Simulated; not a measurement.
# AlFH3NO2Si: one molecule under many settings

How do the results and run time of AlFH3NO2Si respond when the settings are drawn wide?

Program: an electronic-structure code, Gaussian basis. Level of theory: the settings change from run to run. These are calculated values, not measurements.

## 1. The relaxed structure

The geometry comes from an earlier relaxation with PBE0-D4 in a triple-zeta def2 set; it is a stationary point, not always the lowest conformer.

SMILES `O[Si]1(O)[NH][Al]1[F]`, 9 atoms, charge 0, spin multiplicity 1.

Atoms are counted from 1 here; the program's logs count them from 0.

Bond lengths: O1–Si2 1.645 Å, O1–H7 0.959 Å, Si2–O3 1.635 Å, Si2–N4 1.731 Å, Si2–Al5 2.295 Å, O3–H8 0.960 Å, N4–Al5 1.789 Å, N4–H9 1.013 Å, Al5–F6 1.646 Å. Angles: Si2–O1–H7 116.5°, O1–Si2–O3 102.6°, O1–Si2–N4 119.8°, O1–Si2–Al5 130.2°, O3–Si2–N4 115.2°, O3–Si2–Al5 126.3°, N4–Si2–Al5 50.4°, Si2–O3–H8 115.5°, Si2–N4–Al5 81.3°, Si2–N4–H9 130.0°, Al5–N4–H9 148.4°, Si2–Al5–N4 48.2°, Si2–Al5–F6 177.9°, N4–Al5–F6 133.8°.

As a file:

```xyz
9

O     0.6306   -0.9560    1.5579
Si    0.4642   -0.2271    0.0924
O     1.4265   -1.1350   -0.8685
N    -1.1172    0.0900   -0.5374
Al   -0.5141    1.7727   -0.4632
F    -1.1609    3.2331   -0.8597
H     0.1783   -0.5420    2.2947
H     2.0270   -1.7281   -0.4110
H    -1.8459   -0.5539   -0.8222
```

## 2. r2SCAN50/aug-pcseg-2

Set apart from the defaults: atoms shaken by 0.15 Å.

File in.yaml:

```yaml
crystal:
  periodic: [false, false, false]
  atoms:
    - {symbol: O, position_ang: [0.414994, -0.868092, 1.655027]}
    - {symbol: Si, position_ang: [0.597464, -0.143850, -0.033623]}
    - {symbol: O, position_ang: [1.501988, -0.897386, -0.825008]}
    - {symbol: N, position_ang: [-1.086586, 0.183128, -0.712397]}
    - {symbol: Al, position_ang: [-0.548259, 1.847907, -0.529129]}
    - {symbol: F, position_ang: [-1.387556, 3.292150, -0.707773]}
    - {symbol: H, position_ang: [0.142523, -0.376361, 2.144669]}
    - {symbol: H, position_ang: [1.975121, -2.130815, -0.435806]}
    - {symbol: H, position_ang: [-1.743771, -0.339747, -0.824997]}
basis:
  gaussian: {orbitals: aug-pcseg-2}
hamiltonian: {xc: {name: r2SCAN50}}
```

Launch:

```console
> dft run in.yaml --threads 4 --pin off --events-out ev --progress --plain --max-ram 10444MiB
```

Log:

```text
Functional definition: r2SCAN50
  name "r2SCAN50"
  cite "Bursch, Neugebauer, Ehlert & Grimme, J. Chem. Phys. 156, 134105 (2022) doi:10.1063/5.0086040"
  cite "Furness, Kaplan, Ning, Perdew & Sun, J. Phys. Chem. Lett. 11, 8208 (2020) doi:10.1021/acs.jpclett.0c02405"
  cite "Furness, Kaplan, Ning, Perdew & Sun, J. Phys. Chem. Lett. 11, 9248 (2020) doi:10.1021/acs.jpclett.0c03077"
  parent r2scan
  parameter a = 0.5
  parameter k0 = 0.174
  parameter k1 = 0.065
  parameter a1 = 4.9479
  exchange = (1 - a)*r2scan_x(k0 = k0, k1 = k1, a1 = a1) + a*exact_x
  correlation = r2scan_c
1743 factors; their error is unknown
mean field evaluation 1: about -22802.6887 eV, gradient 9.6e1 eV
mean field evaluation 2: about -22788.9061 eV, gradient 1.2e2 eV
mean field evaluation 4: about -22818.7944 eV, gradient 8.6e0 eV
mean field evaluation 8: about -22818.9266 eV, gradient 1.9e-1 eV
mean field evaluation 16: about -22819.1373 eV, gradient 4.3e-4 eV
mean field -22819.13729196 eV, -838.5878281129 hartree, gradient 3.8e-5 eV, S^2 0.000000; 0 other end points of the search recorded, 0 dependent functions left out
reference -22819.13731037 eV, -838.5878287891 hartree; 31, 31 occupied and 322, 322 virtual orbitals, 1743 factors
Total energy: -22819.13731037 eV, -838.5878287891 hartree
```

Run time: 7 s. Hardware: 4 threads of INTEL XEON PLATINUM 8581C at 2.10GHz, shared host; peak memory 1.1 GiB.

## 3. HSE06/def2-SVP

Set apart from the defaults: unrestricted orbitals, D4 dispersion.

File in.yaml:

```yaml
crystal:
  periodic: [false, false, false]
  atoms:
    - {symbol: O, position_ang: [0.630571, -0.956037, 1.557894]}
    - {symbol: Si, position_ang: [0.464171, -0.227098, 0.092382]}
    - {symbol: O, position_ang: [1.426456, -1.135026, -0.868522]}
    - {symbol: N, position_ang: [-1.117154, 0.089955, -0.537401]}
    - {symbol: Al, position_ang: [-0.514099, 1.772730, -0.463200]}
    - {symbol: F, position_ang: [-1.160883, 3.233123, -0.859746]}
    - {symbol: H, position_ang: [0.178306, -0.542011, 2.294666]}
    - {symbol: H, position_ang: [2.027027, -1.728105, -0.411003]}
    - {symbol: H, position_ang: [-1.845894, -0.553930, -0.822172]}
basis:
  gaussian: {orbitals: def2-SVP}
magnetization: {spin_polarized: true, initial_magnetization: 0}
hamiltonian: {xc: {name: HSE06}, dispersion: d4}
```

The command is unchanged.

Log, shortened:

```text
Functional definition: HSE06
  name "HSE06"
  cite "Heyd, Scuseria & Ernzerhof, J. Chem. Phys. 118, 8207 (2003) doi:10.1063/1.1564060"
  cite "Krukau, Vydrov, Izmaylov & Scuseria, J. Chem. Phys. 125, 224106 (2006) doi:10.1063/1.2404663"
  cite "Heyd & Scuseria, J. Chem. Phys. 120, 7274 (2004) doi:10.1063/1.1668634"
  cite "Ernzerhof & Perdew, J. Chem. Phys. 109, 3313 (1998) doi:10.1063/1.476928"
  cite "Perdew, Burke & Ernzerhof, Phys. Rev. Lett. 77, 3865 (1996) doi:10.1103/PhysRevLett.77.3865"
  parent pbe
[...]
  # The whole range is PBE's own exchange, as in plane waves. The composition of these papers is wPBEh.
[...]
1008 factors; integrals over basis functions are off by at most 4.3e-4 eV
100 factors; integrals over basis functions are off by at most 2.8e-7 eV
[...]
mean field -22802.29780090 eV, -837.9689882304 hartree, gradient 1.9e-5 eV, S^2 0.000000; 0 other end points of the search recorded, 0 dependent functions left out
reference -22802.29784255 eV, -837.9689897611 hartree; 31, 31 occupied and 76, 76 virtual orbitals, 1008 factors
Total energy: -22802.47041803 eV, -837.9753317930 hartree
```

Wall time 1.6 s (4 threads of INTEL XEON PLATINUM 8581C at 2.10GHz, shared host).

⟨S²⟩ 0.000.

## 4. rPW86-PBE/def2-TZVPP

Set apart from the defaults: multiplicity 3, restricted open-shell orbitals, D3(BJ) dispersion, the search for lower states set to full.

in.yaml: that of step 3 with these lines changed.

```diff
@@ -13,4 +13,6 @@
 basis:
-  gaussian: {orbitals: def2-SVP}
-magnetization: {spin_polarized: true, initial_magnetization: 0}
-hamiltonian: {xc: {name: HSE06}, dispersion: d4}
+  gaussian: {orbitals: def2-TZVPP}
+magnetization: {spin_polarized: false, initial_magnetization: 2}
+hamiltonian: {xc: {name: rPW86-PBE}, dispersion: d3bj}
+scf: {lower_state_search: full}
+output: {forces: true}
```

Same command.

Log, shortened:

```text
Functional definition: rPW86-PBE
  name "rPW86-PBE"
  cite "Murray, Lee & Langreth, J. Chem. Theory Comput. 5, 2754 (2009) doi:10.1021/ct900365q"
  cite "Perdew, Burke & Ernzerhof, Phys. Rev. Lett. 77, 3865 (1996) doi:10.1103/PhysRevLett.77.3865"
  parent pbe
[...]
1347 factors; their error is unknown
[...]
mean field -22860.81874480 eV, -840.1195932518 hartree, gradient 1.2e-5 eV, S^2 2.000000; 12 other end points of the search recorded, 0 dependent functions left out
[...]
reference -22860.81886901 eV, -840.1195978167 hartree; 32, 30 occupied and 218, 220 virtual orbitals, 1347 factors
Total energy: -22861.01034944 eV, -840.1266345926 hartree
Atom 0 at     0.630571    -0.956037     1.557894 Å, force     0.052403    -0.353485     0.607691 eV/Å
Atom 1 at     0.464171    -0.227098     0.092382 Å, force     0.374824    -3.305980     0.196266 eV/Å
Atom 2 at     1.426456    -1.135026    -0.868522 Å, force     0.083508    -0.325446    -0.962763 eV/Å
Atom 3 at    -1.117154     0.089955    -0.537401 Å, force     1.445052     0.052406     0.636879 eV/Å
Atom 4 at    -0.514099     1.772730    -0.463200 Å, force    -1.223078     2.990267    -0.449444 eV/Å
Atom 5 at    -1.160883     3.233123    -0.859746 Å, force    -0.868120     0.951373    -0.569697 eV/Å
Atom 6 at     0.178306    -0.542011     2.294666 Å, force    -0.232104     0.086722     0.456174 eV/Å
Atom 7 at     2.027027    -1.728105    -0.411003 Å, force     0.357931    -0.217782     0.177116 eV/Å
Atom 8 at    -1.845894    -0.553930    -0.822172 Å, force     0.009584     0.121924    -0.092223 eV/Å
Dipole moment:     0.082158    -0.742142     0.384834 e Å
```

It took 50 s on 4 threads of INTEL XEON PLATINUM 8581C at 2.10GHz, shared host; peak memory 0.9 GiB.

Largest force 3.333 eV/Å, dipole 4.03 D.

## 5. PBE/ANO-RCC-VTZP

Options: multiplicity 3, restricted open-shell orbitals, a point charge of 2.00 e beside it, D3(BJ) with three-body dispersion, high accuracy.

in.yaml: that of step 4 with these lines changed.

```diff
@@ -13,6 +13,5 @@
 basis:
-  gaussian: {orbitals: def2-TZVPP}
+  gaussian: {orbitals: ANO-RCC-VTZP, point_charges: [{charge: 2.00, position_ang: [4.906, 0.059, 0.084]}]}
 magnetization: {spin_polarized: false, initial_magnetization: 2}
-hamiltonian: {xc: {name: rPW86-PBE}, dispersion: d3bj}
-scf: {lower_state_search: full}
-output: {forces: true}
+hamiltonian: {xc: {name: PBE}, dispersion: d3bjatm}
+accuracy: high
```

Same command.

Log:

```text
Functional definition: PBE
  name "PBE"
  cite "Perdew, Burke & Ernzerhof, Phys. Rev. Lett. 77, 3865 (1996) doi:10.1103/PhysRevLett.77.3865"
  parent pbe
  parameter kappa = 0.804
  parameter beta = 0.06672455060314922
  exchange = pbe_x(kappa = kappa, mu = beta*pi^2/3)
  correlation = pbe_c(beta = beta)
4311 factors; integrals over basis functions are off by at most 3.2e-9 eV
mean field evaluation 1: about -22826.7916 eV, gradient 1.2e2 eV
mean field evaluation 2: about -22826.7828 eV, gradient 1.2e2 eV
mean field evaluation 4: about -22840.5764 eV, gradient 6.2e1 eV
mean field evaluation 8: about -22851.2097 eV, gradient 3.0e0 eV
mean field evaluation 16: about -22851.2302 eV, gradient 1.4e-2 eV
mean field evaluation 32: about -22851.2302 eV, gradient 3.5e-8 eV
mean field evaluation 64: about -22850.6867 eV, gradient 4.1e0 eV
mean field -22851.23021898 eV, -839.7672214273 hartree, gradient 3.5e-8 eV, S^2 2.000000; 6 other end points of the search recorded, 0 dependent functions left out
reference -22851.23022561 eV, -839.7672216710 hartree; 32, 30 occupied and 198, 200 virtual orbitals, 4311 factors
Total energy: -22851.41781341 eV, -839.7741153954 hartree
Relativity: scalar
```

It took 58 s on 4 threads of INTEL XEON PLATINUM 8581C at 2.10GHz, shared host; peak memory 2 GiB.

## 6. PBE0-DH/aug-cc-pVDZ

This run has multiplicity 3.

in.yaml: that of step 5 with these lines changed.

```diff
@@ -13,5 +13,5 @@
 basis:
-  gaussian: {orbitals: ANO-RCC-VTZP, point_charges: [{charge: 2.00, position_ang: [4.906, 0.059, 0.084]}]}
-magnetization: {spin_polarized: false, initial_magnetization: 2}
-hamiltonian: {xc: {name: PBE}, dispersion: d3bjatm}
-accuracy: high
+  gaussian: {orbitals: aug-cc-pVDZ}
+magnetization: {spin_polarized: true, initial_magnetization: 2}
+hamiltonian: {xc: {name: PBE0-DH}}
+output: {forces: true}
```

Launched as before.

Log, shortened:

```text
Functional definition: PBE0-DH
  name "PBE0-DH"
  cite "Brémond & Adamo, J. Chem. Phys. 135, 024106 (2011) doi:10.1063/1.3604569"
  cite "Perdew, Burke & Ernzerhof, Phys. Rev. Lett. 77, 3865 (1996) doi:10.1103/PhysRevLett.77.3865"
[...]
1679 factors; integrals over basis functions are off by at most 7.5e-4 eV
[...]
mean field -22805.99704135 eV, -838.1049328098 hartree, gradient 6.7e-6 eV, S^2 2.005964; 3 other end points of the search recorded, 0 dependent functions left out
14 core orbitals not correlated: weight in the atoms' cores, before any rotation towards them, 1.000 or more for the frozen orbitals, at most 0.000 for the correlated occupied ones
reference -22805.99708738 eV, -838.1049345012 hartree; 18, 16 occupied and 141, 143 virtual orbitals, 1679 factors
second order -31.07343760 eV of doubles, -0.00000000 eV of singles
[...]
Total energy: -22809.88126708 eV, -838.2476754724 hartree
Atom 0 at     0.630571    -0.956037     1.557894 Å, force    -0.103257    -0.257482     1.208021 eV/Å
Atom 1 at     0.464171    -0.227098     0.092382 Å, force     0.293808    -3.606124     0.200003 eV/Å
Atom 2 at     1.426456    -1.135026    -0.868522 Å, force     0.638037    -0.817539    -0.875248 eV/Å
Atom 3 at    -1.117154     0.089955    -0.537401 Å, force     1.325406     0.094916     0.555104 eV/Å
Atom 4 at    -0.514099     1.772730    -0.463200 Å, force    -1.331222     3.434108    -0.352587 eV/Å
Atom 5 at    -1.160883     3.233123    -0.859746 Å, force    -0.980808     0.912714    -0.695758 eV/Å
Atom 6 at     0.178306    -0.542011     2.294666 Å, force     0.009175    -0.117309     0.022572 eV/Å
Atom 7 at     2.027027    -1.728105    -0.411003 Å, force    -0.023127     0.115837    -0.037359 eV/Å
Atom 8 at    -1.845894    -0.553930    -0.822172 Å, force     0.171987     0.240879    -0.024749 eV/Å
Dipole moment:     0.067558    -0.767322     0.356036 e Å
```

It took 18 s on 4 threads of INTEL XEON PLATINUM 8581C at 2.10GHz, shared host; peak memory 1 GiB.

Largest force 3.700 eV/Å, dipole 4.08 D, ⟨S²⟩ 2.006.

[end of part 1 of 2]

Hardware used for the timed runs behind this: 4 threads of Intel Xeon Platinum 8581C. The machines were shared, and the program was a development build.
